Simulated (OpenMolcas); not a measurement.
**Au³⁺ among point charges: CASSCF and CASPT2 levels and susceptibility**

Aim: the splitting of the states of Au³⁺ in the field of 6 point charges, its lowest levels with spin-orbit coupling and its magnetic susceptibility.

Program: OpenMolcas 26.06. Level of theory: state-averaged CASSCF and CASPT2, spin-orbit coupling by RASSI with atomic mean-field integrals. These are calculated values, not measurements, unless marked.

## 1. What is computed

- Species: Au³⁺ (gold, Z = 79, 76 electrons)
- Basis: ANO-RCC-VDZP [7s6p4d2f], 59 functions
- Scalar Hamiltonian: DKH2, point nucleus
- Inactive shells: 1s 2s 2p 3s 3p 3d 4s 4p 4d 4f 5s 5p
- Active space: 8 electrons in 5 orbitals (5d)
- Some configurations of this space: 5d8
- Orbitals: optimised for each spin and parity, averaged over all roots

The outer shells:

5d8
```
5d [↑↓][↑↓][↑↓][↑ ][↑ ]
```

The ion sits among 6 point charges of -1.7 e arranged as an octahedron (Oh), 2 Å from the ion.

The work runs as a chain of OpenMolcas steps in one folder; each step below is one input file. Labels, J, g values, rates, χT and fits are worked out afterwards by a script from the matrices that RASSI stores. The input lists half of the charges; inversion (Group=XYZ) makes the rest.

## 2. Basis and integrals

a.inp

```
&GATEWAY
Coord
1

Au 0.0 0.0 0.0
Basis=ANO-RCC-VDZP
Group=XYZ
NoMove
AngMom=0.0 0.0 0.0
AMFI
XField
3 Angstrom 0
2.000000 0.000000 0.000000 -1.700000
0.000000 2.000000 0.000000 -1.700000
0.000000 0.000000 2.000000 -1.700000
&SEWARD
```

The run is started by

```bash
> OMP_NUM_THREADS=1 MOLCAS_MEM=1689 MOLCAS_PROJECT=a pymolcas a.inp > a.log
```

The program printed:

```text
Basis set label: AU.ANO-RCC...7S6P4D2F.

      Electronic valence basis set:
      ------------------
      Associated Effective Charge  79.000000 au
      Associated Actual Charge     79.000000 au
      Nuclear Model: Point charge

      Shell  nPrim  nBasis  Cartesian Spherical Contaminant
         s      24       7        X
         p      21       6        X
         d      15       4                 X
         f      11       2                 X
                  Relativistic Douglas-Kroll-Hess integrals:
                    - DKH order of Hamiltonian: 2
                    - DKH order of Properties : 0
                  Atomic mean-field integrals
```

## 3. CASSCF: triplets of even parity, 10 roots

a.inp

```
&RASSCF
FileOrb=start.orb
Symmetry=1
Spin=3
nActEl=8 0 0
Inactive=15 19
Ras2=5 0
CIRoot=10 10 1
SDav=10
CIMx=300
Iter=120 100
PrWF=0.3
OrbListing=Nothing
MaxOrb=0
>>> COPY $Project.JobIph JOB001
```

start.orb holds the contracted functions of the basis, ordered by shell, or the orbitals of the step before.

The program printed:

```text
Wave function specifications:
      -----------------------------

      Number of closed shell electrons          68
      Number of electrons in active shells       8
      Max number of holes in RAS1 space          0
      Max nr of electrons in RAS3 space          0
      Number of inactive orbitals               34
      Number of active orbitals                  5
      Number of secondary orbitals              20
      Spin quantum number                      1.0
      State symmetry                             1
Orbital specifications:
      -----------------------

      Symmetry species                           1   2
                                                ag  au
      Frozen orbitals                            0   0
      Inactive orbitals                         15  19
      Active orbitals                            5   0
      RAS1 orbitals                              0   0
      RAS2 orbitals                              5   0
      RAS3 orbitals                              0   0
      Secondary orbitals                         7  13
      Deleted orbitals                           0   0
      Number of basis functions                 27  32
      Number of CSFs                            10
      Number of root(s) required                10
      Iter CI   SX   CI       RASSCF       Energy    max ROT     max BLB   max BLB  Level Ln srch  Step   QN
          iter iter root      energy       change     param      element    value   shift minimum  type update
 Nr of preliminary CI iterations:   1
      Total energies have been shifted. Add               -18000.00 au
        1   1    6    0  -999.34177036    0.00E+00   1.48E-01*  20  27 1  4.76E-01*  0.00   0.00    SX    NO
        2   1    6    0  -999.55770783   -2.16E-01*  3.95E-02   17  23 2  1.38E-01*  0.03   0.00    SX    NO
        3   1    6    0  -999.57659753   -1.89E-02*  2.06E-02   18  25 1  5.59E-02*  0.00   0.00    SX    NO
        4   1    5    0  -999.58076724   -4.17E-03*  1.16E-02   17  23 2  2.88E-02*  0.00   0.00    SX    NO
        5   1    5    0  -999.58191233   -1.15E-03*  3.90E-03   19  25 2 -1.51E-02*  0.00   0.65    QN   YES
        6   1    4    0  -999.58238830   -4.76E-04*  1.24E-04   18  25 1  4.36E-04*  0.00   1.02    QN   YES
        7   1    3    0  -999.58238854   -2.40E-07*  1.08E-05   20  27 1  2.69E-05   0.00   1.02    QN   YES
        8   1    3    0  -999.58238854   -9.93E-10  -2.08E-06   18  25 1  3.87E-06   0.00   1.23    QN   YES
      Convergence after  8 iterations
        9   1    3    0  -999.58238854   -6.91E-11  -2.08E-06   19  22 2  1.22E-07   0.00   1.23    QN   YES
      Natural orbitals and occupation numbers for root  1
      sym 1:   2.000000   2.000000   1.000000   2.000000   1.000000
      Natural orbitals and occupation numbers for root  2
      sym 1:   1.229167   2.000000   1.229167   1.770833   1.770833
      Natural orbitals and occupation numbers for root  3
      sym 1:   1.826807   1.173193   1.173193   2.000000   1.826807
::    RASSCF root number  1 Total energy: -18999.64721445
::    RASSCF root number  2 Total energy: -18999.60904799
::    RASSCF root number  3 Total energy: -18999.60904799
::    RASSCF root number  4 Total energy: -18999.60904799
::    RASSCF root number  5 Total energy: -18999.58325797
::    RASSCF root number  6 Total energy: -18999.58325797
::    RASSCF root number  7 Total energy: -18999.58325797
::    RASSCF root number  8 Total energy: -18999.53325104
::    RASSCF root number  9 Total energy: -18999.53325104
::    RASSCF root number 10 Total energy: -18999.53325104
```

## 4. Reference wave functions, singlets of even parity, 15 roots

a.inp

```
&RASSCF
FileOrb=start.orb
Symmetry=1
Spin=1
nActEl=8 0 0
Inactive=15 19
Ras2=5 0
CIRoot=15 15 1
SDav=15
CIMx=300
Iter=120 100
PrWF=0.3
OrbListing=Nothing
MaxOrb=0
>>> COPY $Project.JobIph JOB002
```

The program printed:

```text
Wave function specifications:
      -----------------------------

      Number of closed shell electrons          68
      Number of electrons in active shells       8
      Max number of holes in RAS1 space          0
      Max nr of electrons in RAS3 space          0
      Number of inactive orbitals               34
      Number of active orbitals                  5
      Number of secondary orbitals              20
      Spin quantum number                      0.0
      State symmetry                             1
Orbital specifications:
      -----------------------

      Symmetry species                           1   2
                                                ag  au
      Frozen orbitals                            0   0
      Inactive orbitals                         15  19
      Active orbitals                            5   0
      RAS1 orbitals                              0   0
      RAS2 orbitals                              5   0
      RAS3 orbitals                              0   0
      Secondary orbitals                         7  13
      Deleted orbitals                           0   0
      Number of basis functions                 27  32
      Number of CSFs                            15
      Number of root(s) required                15
      Iter CI   SX   CI       RASSCF       Energy    max ROT     max BLB   max BLB  Level Ln srch  Step   QN
          iter iter root      energy       change     param      element    value   shift minimum  type update
 Nr of preliminary CI iterations:   1
      Total energies have been shifted. Add               -18000.00 au
        1   1    4    0  -999.51781550    0.00E+00  -2.41E-03   16  23 1 -5.68E-03*  0.00   0.00    SX    NO
        2   1    5    0  -999.51787879   -6.33E-05*  7.53E-04   19  23 2 -2.73E-03*  0.00   0.00    SX    NO
        3   1    5    0  -999.51788595   -7.16E-06*  4.48E-04   10  27 2 -1.14E-03*  0.00   0.00    SX    NO
        4   1    4    0  -999.51788794   -1.99E-06*  2.35E-04   19  23 2 -6.47E-04*  0.00   0.00    SX    NO
        5   1    4    0  -999.51788853   -5.85E-07*  8.36E-05   19  23 2  3.43E-04*  0.00   0.65    QN   YES
        6   1    2    0  -999.51788877   -2.44E-07*  1.62E-07   18  22 2  8.08E-07   0.00   1.00    QN   YES
        7   1    2    0  -999.51788877    0.00E+00   3.61E-08   15  21 1  1.29E-07   0.00   0.31    QN   YES
      Convergence after  7 iterations
        8   1    2    0  -999.51788877   -3.64E-12   3.61E-08   18  25 1  5.08E-09   0.00   0.31    QN   YES
      Natural orbitals and occupation numbers for root  1
      sym 1:   1.960110   1.997347   1.032255   1.978033   1.032255
      Natural orbitals and occupation numbers for root  2
      sym 1:   1.959646   1.978960   1.032255   1.996883   1.032255
      Natural orbitals and occupation numbers for root  3
      sym 1:   1.753081   1.264363   1.732470   1.999208   1.250879
::    RASSCF root number  1 Total energy: -18999.57968958
::    RASSCF root number  2 Total energy: -18999.57968958
::    RASSCF root number  3 Total energy: -18999.54546135
::    RASSCF root number  4 Total energy: -18999.54546135
::    RASSCF root number  5 Total energy: -18999.54546135
::    RASSCF root number  6 Total energy: -18999.53839661
::    RASSCF root number  7 Total energy: -18999.52405499
::    RASSCF root number  8 Total energy: -18999.52405499
::    RASSCF root number  9 Total energy: -18999.52405499
::    RASSCF root number 10 Total energy: -18999.49725702
::    RASSCF root number 11 Total energy: -18999.49725702
::    RASSCF root number 12 Total energy: -18999.49535986
::    RASSCF root number 13 Total energy: -18999.49535986
::    RASSCF root number 14 Total energy: -18999.49535986
::    RASSCF root number 15 Total energy: -18999.38141316
```

## 5. RASSI: spin-orbit coupling between the states

a.inp

```
&RASSI
NrOfJobIphs=2 10 15
1 2 3 4 5 6 7 8 9 10
1 2 3 4 5 6 7 8 9 10 11 12 13 14 15
IphNames
JOB001
JOB002
EJob
SpinOrbit
DIPRint=1.0
SOCoupling=1000.0
Subsets=2
Property=9
'ANGMOM' 1 'ANGMOM' 2 'ANGMOM' 3 'MLTPL  1' 1 'MLTPL  1' 2 'MLTPL  1' 3
'AMFI' 1 'AMFI' 2 'AMFI' 3
SOProperty=3
'ANGMOM' 1 'ANGMOM' 2 'ANGMOM' 3
```

The program printed:

```text
SPIN-FREE ENERGIES:
  (Shifted by EMIN (a.u.) =     -18999.6472144475)

 SF State       Relative EMIN(au)   Rel lowest level(eV)    D:o, cm**(-1)      L_eff

     1             0.0000000000        0.0000000000              0.0000         3.0
     2             0.0381664615        1.0385623243           8376.5701         3.0
     3             0.0381664615        1.0385623243           8376.5701         3.0
     4             0.0381664615        1.0385623243           8376.5701         3.0
     5             0.0639564737        1.7403443080          14036.8235         2.8
     6             0.0639564737        1.7403443080          14036.8235         2.8
     7             0.0639564737        1.7403443080          14036.8235         2.8
    11             0.0675248709        1.8374453425          14819.9961         2.6
    12             0.0675248709        1.8374453425          14819.9961         2.6
    13             0.1017530970        2.7688428242          22332.2235         2.4
    14             0.1017530970        2.7688428242          22332.2235         2.4
    15             0.1017530970        2.7688428242          22332.2235         2.4
    16             0.1088178355        2.9610841534          23882.7543         3.9
     8             0.1139634112        3.1011024009          25012.0777         1.3
     9             0.1139634112        3.1011024009          25012.0777         1.3
    10             0.1139634112        3.1011024009          25012.0777         1.3
    17             0.1231594548        3.3513394935          27030.3759         4.0
    18             0.1231594548        3.3513394935          27030.3759         4.0
    19             0.1231594548        3.3513394935          27030.3759         4.0
    20             0.1499574268        4.0805494606          32911.8510         3.6
    21             0.1499574268        4.0805494606          32911.8510         3.6
    22             0.1518545840        4.1321737384          33328.2288         3.7
    23             0.1518545840        4.1321737384          33328.2288         3.7
    24             0.1518545840        4.1321737384          33328.2288         3.7
    25             0.2658012864        7.2328214687          58336.6393         0.6
     Dipole printing threshold changed to   1.00000000E+00
Eigenvalues of complex Hamiltonian:
   -----------------------------------
  (Shifted by EMIN (a.u.) =     -18999.6472144475)

 SO State       Relative EMIN(au)   Rel lowest level(eV)    D:o, cm**(-1)     J-value

     1            -0.0278282044        0.0000000000              0.0000         3.2
     2            -0.0278282044        0.0000000000              0.0000         3.1
     3            -0.0278282044        0.0000000001              0.0000         3.0
     4            -0.0009421581        0.7316065894           5900.8051         3.1
     5            -0.0009421581        0.7316065893           5900.8051         3.1
     6             0.0069958636        0.9476111647           7642.9995         3.7
     7             0.0069958636        0.9476111653           7642.9995         3.6
     8             0.0069958636        0.9476111652           7642.9995         1.7
     9             0.0184921255        1.2604403877          10166.1373         3.1
    10             0.0287832936        1.5404773375          12424.7876         1.7
    11             0.0287832936        1.5404773378          12424.7877         2.0
    12             0.0371749852        1.7688268983          14266.5511         2.0
    13             0.0371749852        1.7688268990          14266.5511         2.1
    14             0.0371749852        1.7688268984          14266.5511         1.7
    15             0.0510374126        2.1460427654          17309.0022         2.4
    16             0.0643365614        2.5079310404          20227.8280         2.1
    17             0.0643365614        2.5079310406          20227.8280         2.9
    18             0.0643365614        2.5079310411          20227.8280         2.1
    19             0.0698476945        2.6578966109          21437.3819         2.2
    20             0.0698476945        2.6578966114          21437.3819         2.1
    21             0.0698476945        2.6578966112          21437.3819         2.1
    22             0.0874418214        3.1366571936          25298.8464         1.8
    23             0.0874418214        3.1366571936          25298.8464         1.2
    24             0.0874418214        3.1366571933          25298.8464         1.8
    25             0.1048660858        3.6107955831          29123.0304         1.7
    26             0.1149481735        3.8851431644          31335.7929         2.1
    27             0.1149481735        3.8851431645          31335.7929         1.8
    28             0.1215229761        4.0640526572          32778.7953         2.2
    29             0.1215229760        4.0640526568          32778.7953         2.3
    30             0.1232572294        4.1112440935          33159.4199         1.8
    31             0.1232572294        4.1112440934          33159.4199         1.7
    32             0.1232572294        4.1112440934          33159.4199         1.6
    33             0.1239877571        4.1311227668          33319.7522         2.5
    34             0.1317851956        4.3433018754          35031.0921         3.2
    35             0.1317851956        4.3433018755          35031.0921         2.0
    36             0.1317851956        4.3433018755          35031.0921         2.9
    37             0.1440332210        4.6765876276          37719.2230         3.0
    38             0.1440332210        4.6765876274          37719.2230         2.7
    39             0.1440332210        4.6765876277          37719.2230         2.7
    40             0.1692563590        5.3629441767          43255.0619         2.3
    41             0.1692563590        5.3629441767          43255.0619         2.3
Weights of the five most important spin-orbit-free states for each spin-orbit state.

 SO State  Total energy (au)           Spin-free states, spin, and weights
 -------------------------------------------------------------------------------------------------------
    1        -0.027828       1 1.0  0.6992    3 1.0  0.1195    4 1.0  0.1051    2 1.0  0.0299   14 0.0  0.0092
    2        -0.027828       1 1.0  0.6992    2 1.0  0.1213    4 1.0  0.1113    3 1.0  0.0219   15 0.0  0.0100
    3        -0.027828       1 1.0  0.6992    3 1.0  0.1131    2 1.0  0.1033    4 1.0  0.0381   13 0.0  0.0133
    4        -0.000942       4 1.0  0.4472    2 1.0  0.2037    3 1.0  0.0900   11 0.0  0.0735    7 1.0  0.0630
    5        -0.000942       3 1.0  0.4039    2 1.0  0.2902   12 0.0  0.0735    6 1.0  0.0657    4 1.0  0.0467
    6         0.006996       3 1.0  0.2910    2 1.0  0.2703    5 1.0  0.1757    7 1.0  0.1396   17 0.0  0.0454
    7         0.006996       4 1.0  0.2884    2 1.0  0.1781    5 1.0  0.1562    6 1.0  0.1486    3 1.0  0.1186
    8         0.006996       4 1.0  0.2728    3 1.0  0.1755    6 1.0  0.1667    7 1.0  0.1652    2 1.0  0.1368
    9         0.018492       6 1.0  0.2984    7 1.0  0.2984    5 1.0  0.2984   16 0.0  0.0874    8 1.0  0.0055
   10         0.028783      12 0.0  0.4337    6 1.0  0.2116    7 1.0  0.1014    8 1.0  0.0727    5 1.0  0.0679
   11         0.028783      11 0.0  0.4337    5 1.0  0.1860    7 1.0  0.1525    9 1.0  0.0549   10 1.0  0.0548
   12         0.037175       4 1.0  0.2046   15 0.0  0.1891    1 1.0  0.1454    3 1.0  0.1177    2 1.0  0.0943
```

These steps took 5.3 s in all on 1 thread, shared host.

Spin-free states, with their symmetry labels:

| state | degeneracy | E (cm-1) | free-ion L (%) |
| --- | --- | --- | --- |
| 3A2 | 1 | 0 | F (100) |
| 3T2 | 3 | 8377 | F (100) |
| 3T1 | 3 | 14037 | F (90) |
| 1E | 2 | 14820 | D (74) |
| 1T2 | 3 | 22332 | D (84) |
| 1A1 | 1 | 23883 | G (95) |
| 3T1 | 3 | 25012 | P (90) |
| 1T1 | 3 | 27030 | G (100) |
| 1E | 2 | 32912 | G (74) |
| 1T2 | 3 | 33328 | G (84) |
| 1A1 | 1 | 58337 | S (95) |

With spin-orbit coupling:

```
E (cm-1)  Degeneracy  Label  2S+1
     0.0           3     T2     3
    5901           2      E     3
    7643           3     T1     3
   10166           1     A1     3
   12425           2      E     1
   14267           3     T2     3
   17309           1     A2     3
   20228           3     T1     3
   21437           3     T2     3
   25299           3     T2     3
   29123           1     A1     3
   31336           2      E     3
   32779           2      E     3
   33159           3     T1     3
   33320           1     A1     1
   35031           3     T1     1
   37719           3     T2     1
   43255           2      E     1
   43834           3     T2     1
   70265           1     A1     1
```

Powder χT (cm³ K/mol): 2.39 at 2 K, 2.39 at 5 K, 2.40 at 10 K, 2.40 at 20 K, 2.41 at 50 K, 2.42 at 100 K, 2.43 at 150 K, 2.45 at 200 K, 2.46 at 250 K, 2.47 at 300 K.

A ligand-field fit to the states below 45000 cm-1 gives 10Dq = 8065 cm-1, B = 930 cm-1 and C = 3755 cm-1 (C/B = 4.04), with a deviation of 125 cm-1.

[end of part 1 of 2]
